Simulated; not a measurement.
# GeSb2Te4: bonding charge in real space, part 2 of 4

Aim: see in GeSb2Te4 how the density differs from that of free atoms, which states sit where, where a hole goes, where an added electron goes, how the density follows a moved atom, how expansion changes the bonding charge and how the functional moves the density. The geometry is as listed and is not relaxed.

DFT PBE, scalar-relativistic, plane waves, PAW.

**5. Removing 0.2 electron a cell**

A uniform background keeps the cell neutral, and the atoms stay fixed.

input.yaml reads:

```yaml
crystal:
  lattice:
    - [-2.1547300807, 3.7321019763, 0.0]
    - [-4.3094601614, 0.0, 0.0]
    - [-2.1547300807, 1.2440339921, 13.8970814052]
  atoms:
    - { symbol: Ge, position: [0.429543, 0.429543, 0.711371] }
    - { symbol: Sb, position: [0.573472, 0.573472, 0.279584] }
    - { symbol: Sb, position: [0.002012, 0.002012, 0.993964] }
    - { symbol: Te, position: [0.13023, 0.13023, 0.60931] }
    - { symbol: Te, position: [0.865835, 0.865835, 0.402495] }
    - { symbol: Te, position: [0.28863, 0.28863, 0.13411] }
    - { symbol: Te, position: [0.710279, 0.710279, 0.869163] }
total_charge: 0.2
basis:
  ecutwfc: 500
  fft_grid_basis: typed
kpoints:
  mp_grid: { grid: [9, 9, 8] }
hamiltonian:
  xc: pbe
  pseudopotentials: { kind: paw }
scf:
  occupations: { method: gaussian, width: 0.05 }
output:
  forces: true
  stress: true
  eigenvalues: true
  bader: true
  write_density: true
  volumetric_format: npy
```

Launch:

```sh
$ dft run input.yaml --threads 2 --pin off --max-ram 4096MiB --backend cpu --events-out ev --progress --plain --runs-dir out
```

The program printed:

```text
Warning: crystal.symmetry: narrowed to the stabiliser of the k-point mesh — unitary ops 6 → 2; excluded 4 operations that carry a point of the 9×9×8 mesh (shift [0, 0, 0]) off the mesh (the run samples exactly the mesh kpoints.mp_grid names, as under crystal.symmetry.detect: false, and its converged state has the mesh's symmetry, not the crystal's; ε∞, the Born charges and the force constants of a linear response (`dielectric:` by the response, `phonons.method: dfpt`) are averaged over those of the crystal's operations that the state keeps within a tolerance, where `mesh_tensors`, `unaveraged_element` or `gamma_mean_max_change_ev_ang2` stands beside them; a row that `dielectric.field_direction` solves alone is averaged likewise, with nothing beside; a Γ-centred mesh of equal divisions is mapped onto itself by every operation and keeps the whole group, as does a half-shifted one under kpoints.further_shifts: images)
Warning: RAYON_NUM_THREADS=2 ignored (pool sized by the plan → 2); use --threads N
Engine: dft, x86_64-unknown-linux-gnu
Pseudopotentials: kind: paw
Pseudopotential: Ge, paw, valence charge 14, recommended cutoff 420 eV (normal), Ge.paw
Pseudopotential: Sb, paw, valence charge 15, recommended cutoff 420 eV (normal), Sb.paw
Pseudopotential: Te, paw, valence charge 16, recommended cutoff 420 eV (normal), Te.paw
Functional definition: PBE
  parameter kappa = 0.804
  parameter beta = 0.06672455060314922
  exchange = pbe_x(kappa = kappa, mu = beta*pi^2/3)
  correlation = pbe_c(beta = beta)
Crystal: 7 atoms, lattice volume = 223.512 Å³
Basis set: ecut = 500 eV, 5667 PW (Γ), exchange–correlation on 64×64×216 points (8 copies of the dense FFT grid, shifted against one another)
Bands: 65, of which v1, the nominal top of the filled ones, is band 54 counted from 1 (53 counted from 0)
Symmetry: 2 space group operations
k-points: 185 of 648 (time reversal used)
Non-local potential: Ge, projectors of the file, l = 0: 2, l = 1: 2, l = 2: 3, l = 3: 1
Non-local potential: Sb, projectors of the file, l = 0: 2, l = 1: 2, l = 2: 2, l = 3: 2
Non-local potential: Te, projectors of the file, l = 0: 2, l = 1: 2, l = 2: 2, l = 3: 2
PAW form: soft (Blöchl's): semilocal exchange-correlation on the pseudo side does not see the compensation charge
PAW one-centre angular grid: Ge, 590 points (default); XC on 64 Gauss nodes
PAW one-centre angular grid: Sb, 590 points (default); XC on 64 Gauss nodes
PAW one-centre angular grid: Te, 590 points (default); XC on 64 Gauss nodes
Initial density: superposition of atomic densities (neutral atoms scaled as one to the charged cell's electrons: chi_scale 0, normalization atom), corrected by the library's trained network
Initial wavefunctions: pseudopotential atomic-orbital guess
Functional: x = pbe(κ = 0.804, μ = 0.2195149727645171), c = pbe(β = 0.06672455060314922)
SCF iter   1: F=—  HF=-45186.311884 eV  |F-HF|=—  |Δ(HF+E_count)|=         —  Δρ=5.07e-3  dr2=1.17e-1  ethr=1.77e-3  ⟨swp⟩=7.3  Hψ=46979  notcnv=0  defer=111
preconditioner: auto → LDOS  [metal: Δε(μ)=0.006 eV  Ē_g=8.153 eV  σ=0.050 eV  W_gap=0.07  n_scr=58 (ndim 8)  ℏωp=15.3 eV  f_vac=0.018  D(μ)=1.57/eV (n_scr^D=4)  β→1.0]
SCF iter   2: F=—  HF=-45186.300855 eV  |F-HF|=—  |Δ(HF+E_count)|=   1.10e-2  Δρ=3.57e-3  dr2=1.31e-1  ethr=1.09e-4  ⟨swp⟩=3.0  Hψ=26688  notcnv=0  defer=627
SCF iter   3: F=—  HF=-45186.281664 eV  |F-HF|=—  |Δ(HF+E_count)|=   1.92e-2  Δρ=1.09e-3  dr2=2.66e-2  ethr=1.09e-4  ⟨swp⟩=3.0  Hψ=19966  notcnv=0  defer=627
SCF iter   4: F=—  HF=-45186.279012 eV  |F-HF|=—  |Δ(HF+E_count)|=   2.65e-3  Δρ=2.11e-4  dr2=4.29e-4  ethr=2.47e-5  ⟨swp⟩=1.6  Hψ=12034  notcnv=0  defer=627
SCF iter   5: F=—  HF=-45186.278958 eV  |F-HF|=—  |Δ(HF+E_count)|=   5.40e-5  Δρ=9.98e-5  dr2=1.06e-4  ethr=3.98e-7  ⟨swp⟩=2.0  Hψ=20444  notcnv=0  defer=627
SCF iter   6: F=—  HF=-45186.278950 eV  |F-HF|=—  |Δ(HF+E_count)|=   8.11e-6  Δρ=3.63e-5  dr2=7.06e-6  ethr=9.80e-8  ⟨swp⟩=2.1  Hψ=20395  notcnv=0  defer=627
SCF iter   7: F=—  HF=-45186.279006 eV  |F-HF|=—  |Δ(HF+E_count)|=   5.66e-5  Δρ=1.03e-5  dr2=3.46e-7  ethr=6.55e-9  ⟨swp⟩=2.6  Hψ=16634  notcnv=0  defer=627
SCF iter   8: F=-45186.279006 eV  HF=-45186.279006 eV  |F-HF|=5.11e-9  |Δ(HF+E_count)|=   3.17e-8  Δρ=3.16e-6  dr2=2.71e-8  ethr=9.28e-11  ⟨swp⟩=11.6  Hψ=60134  notcnv=0
SCF 1 converged in 8 iterations: F = -45186.279006 eV  dr2 = 2.71e-8
SCF converged after 8 iterations
Free energy (F): -45186.279006 eV
Harris-Foulkes:  -45186.279006 eV  (|F-HF|=5.11e-9)
Internal energy: -45186.277060 eV  (E = F + TS)
E sigma→0 (E₀):  -45186.278033 eV
Entropy (-TS):   -0.001946 eV (-0.278 meV/atom)
Fermi energy:    8.540302 eV
--- Per-component energies (eV) ---
  E_band       = -1576.600655
  E_kinetic    = 1238.050406
  E_local      = -10930.514953  (includes V_loc(G=0)·N_el)
  E_nonlocal   = -104.959442
  E_hartree    = 5848.317061
  E_xc         = -845.568168
  E_vxc        = -667.831729  (∫ρ·V_xc dr)
  E_paw        = -29812.254061  (= ΣΔE_a)
  E_vpaw       = -2807.983817  (= ΣTr[D̂ρ^β])
  E_aug_tail   = -0.000136  (compensation charges beyond the density's cutoff)
  E_ewald      = -10579.347766
  E_smearing   = -0.001946  (= −TS)
  E_closure    = -0.000000  (closes the sum)
  E_deformation_potential = 2.723161  (in the stress; not in F)
  Σ components = -45186.279006   (vs F -45186.279006, Δ=0.00e0)
--- Forces (eV/Å), atoms counted from 1 ---
  atom   1  Ge     0.00032088    -0.00018526    -0.06719459
  atom   2  Sb    -0.00023033     0.00013298     0.10442188
  atom   3  Sb    -0.00008468     0.00004889     0.00879116
  atom   4  Te    -0.00015077     0.00008705     0.07517618
  atom   5  Te    -0.00001195     0.00000690    -0.02942670
  atom   6  Te     0.00018699    -0.00010796    -0.01847675
  atom   7  Te    -0.00003033     0.00001751    -0.07326267
  max |Σ_I F_I| component: 2.85e-5 eV/Å
--- Stress (GPa, compression-positive) ---
       -0.350588      -0.001580      -0.001725
       -0.001580      -0.352413       0.000996
       -0.001725       0.000996       0.328689
  P = ⅓ Tr σ = -0.1248 GPa (-1.248 kbar)
--- Band table (eV; the first three rows and the last of 185) ---
  k-point 0: bands = ["-28.2709", "-28.2708", "-28.2708", "-28.2681", "-28.2681", "-28.2548", "-28.2548", "-28.2543", "-28.2522", "-28.2522", "-28.0996", "-28.0904", "-28.0903", "-28.0590", "-28.0590", "-27.9742", "-27.9742", "-27.9626", "-27.9626", "-27.9590", "-20.8610", "-20.8584", "-20.8584", "-20.8572", "-20.8571", "-20.8499", "-20.8488", "-20.8487", "-20.8466", "-20.8466", "-15.9671", "-15.9671", "-15.9607", "-15.9607", "-15.9605", "-4.2897", "-3.7537", "-3.3149", "-2.5135", "-0.1302", "1.5040", "2.3724", "6.3413", "6.7284", "6.7284", "6.8039", "6.9198", "6.9198", "7.3902", "7.3903", "7.4772", "7.4772", "7.8014", "8.6573", "9.2572", "9.2756", "9.2756", "10.0814", "10.0814", "10.1970", "10.9322", "11.1396", "11.1396", "13.2490", "14.1803"]
  k-point 1: bands = ["-28.2709", "-28.2708", "-28.2708", "-28.2681", "-28.2681", "-28.2548", "-28.2548", "-28.2543", "-28.2522", "-28.2522", "-28.0996", "-28.0904", "-28.0903", "-28.0590", "-28.0590", "-27.9742", "-27.9742", "-27.9626", "-27.9626", "-27.9590", "-20.8610", "-20.8584", "-20.8584", "-20.8572", "-20.8571", "-20.8499", "-20.8488", "-20.8487", "-20.8466", "-20.8466", "-15.9671", "-15.9671", "-15.9607", "-15.9607", "-15.9605", "-4.2859", "-3.7761", "-3.2792", "-2.5375", "-0.1034", "1.4432", "2.4211", "6.2772", "6.7283", "6.7284", "6.8777", "6.9211", "6.9212", "7.3693", "7.3693", "7.4995", "7.4995", "7.7786", "8.6681", "9.2498", "9.2578", "9.2578", "10.1125", "10.1126", "10.1988", "10.9349", "11.1195", "11.1195", "13.2600", "14.1672"]
  k-point 2: bands = ["-28.2709", "-28.2708", "-28.2708", "-28.2681", "-28.2681", "-28.2548", "-28.2548", "-28.2543", "-28.2522", "-28.2522", "-28.0996", "-28.0904", "-28.0903", "-28.0590", "-28.0590", "-27.9742", "-27.9742", "-27.9626", "-27.9626", "-27.9590", "-20.8610", "-20.8584", "-20.8584", "-20.8572", "-20.8571", "-20.8499", "-20.8488", "-20.8487", "-20.8466", "-20.8466", "-15.9671", "-15.9671", "-15.9607", "-15.9607", "-15.9605", "-4.2762", "-3.8228", "-3.1937", "-2.6020", "-0.0346", "1.3085", "2.5223", "6.1613", "6.7283", "6.7283", "6.9244", "6.9244", "7.0242", "7.3360", "7.3360", "7.5361", "7.5361", "7.7164", "8.6941", "9.2183", "9.2183", "9.2311", "10.1882", "10.1883", "10.2030", "10.9413", "11.0670", "11.0671", "13.2879", "14.1386"]
  k-point 184: bands = ["-28.2711", "-28.2708", "-28.2702", "-28.2678", "-28.2669", "-28.2551", "-28.2547", "-28.2537", "-28.2519", "-28.2510", "-28.0988", "-28.0908", "-28.0905", "-28.0588", "-28.0576", "-27.9740", "-27.9728", "-27.9631", "-27.9628", "-27.9582", "-20.8610", "-20.8594", "-20.8580", "-20.8570", "-20.8544", "-20.8508", "-20.8487", "-20.8474", "-20.8466", "-20.8448", "-15.9693", "-15.9660", "-15.9613", "-15.9600", "-15.9589", "-2.5200", "-2.4576", "-2.4074", "-2.0632", "-0.8192", "-0.3265", "0.7411", "3.3314", "4.5815", "4.6287", "4.8239", "5.2094", "5.5559", "5.9044", "6.1156", "6.4251", "7.3499", "8.0102", "8.1714", "9.3635", "9.5131", "9.7310", "11.1072", "11.5610", "11.8374", "12.1087", "12.5231", "12.6936", "13.3362", "13.4337"]
--- Bader charges: 7 sites ---
  site symbol  charge [e]  shift [e]
     0     Ge      0.3799     0.0000
     1     Sb      0.5489     0.0000
     2     Sb      0.5680     0.0000
     3     Te     -0.2920     0.0000
     4     Te     -0.2429     0.0000
     5     Te     -0.4326     0.0000
     6     Te     -0.3293     0.0000
  estimated error of the sums over rays = 2.9e-4 e
```

It took 2 min on 2 threads of Intel Xeon Platinum 8488C (Sapphire Rapids), shared host; peak memory 2.2 GiB.

Change of density for each electron removed.

Density after less before, for each carrier, in a lattice plane of the grid's cell (edges 4.31 and 14.12 Å, at 0.002 of the third edge), which holds Sb.

Values in 10⁻³ per Å³, 12 rows by 6 columns:
```
-16.21 -11.51  -2.89  -4.60  -3.17  -5.96
 -2.71  -2.69  -2.14  -2.16  -2.14  -2.16
 -4.21  -5.18  -2.82  -1.35  -1.27  -1.82
-17.20 -26.44 -16.88  -4.94  -2.73  -5.01
 -6.71  -5.15  -5.91  -4.79  -1.53  -2.70
 -2.52  -8.93  -8.85  -2.47  -3.18  -3.15
 -5.69  -2.18  -2.07  -3.10  -7.69  -4.60
 -6.24  -3.52  -3.38  -3.54  -6.29  -9.25
 -2.70  -2.43  -2.36  -2.40  -2.49  -2.91
 -2.17  -3.50  -3.91  -3.97  -3.49  -2.15
 -8.50  -4.19  -3.91  -4.80  -3.31  -6.41
 -0.58  -5.92  -3.47  -2.61  -3.51  -5.83
```
Columns run along the first of these edges and rows up along the second, over one cell in 6 and 12 even steps from the bottom left corner. Atoms in the plane (fractional): Sb at (0.00, 0.99).

Where does the doped charge go?

- In space (atomic cells sized by Bader volumes, not orbital character) the change of density that the hole brings, screening included, divides as Te about 65 %, Sb about 25 % and Ge about 10 %; this need not match the band edge's orbital character.
- Outside the cores it is densest 1.0 Å from a Te nucleus.
- There is almost no counter-flow of charge.

(Part 2 of 4 ends here.)
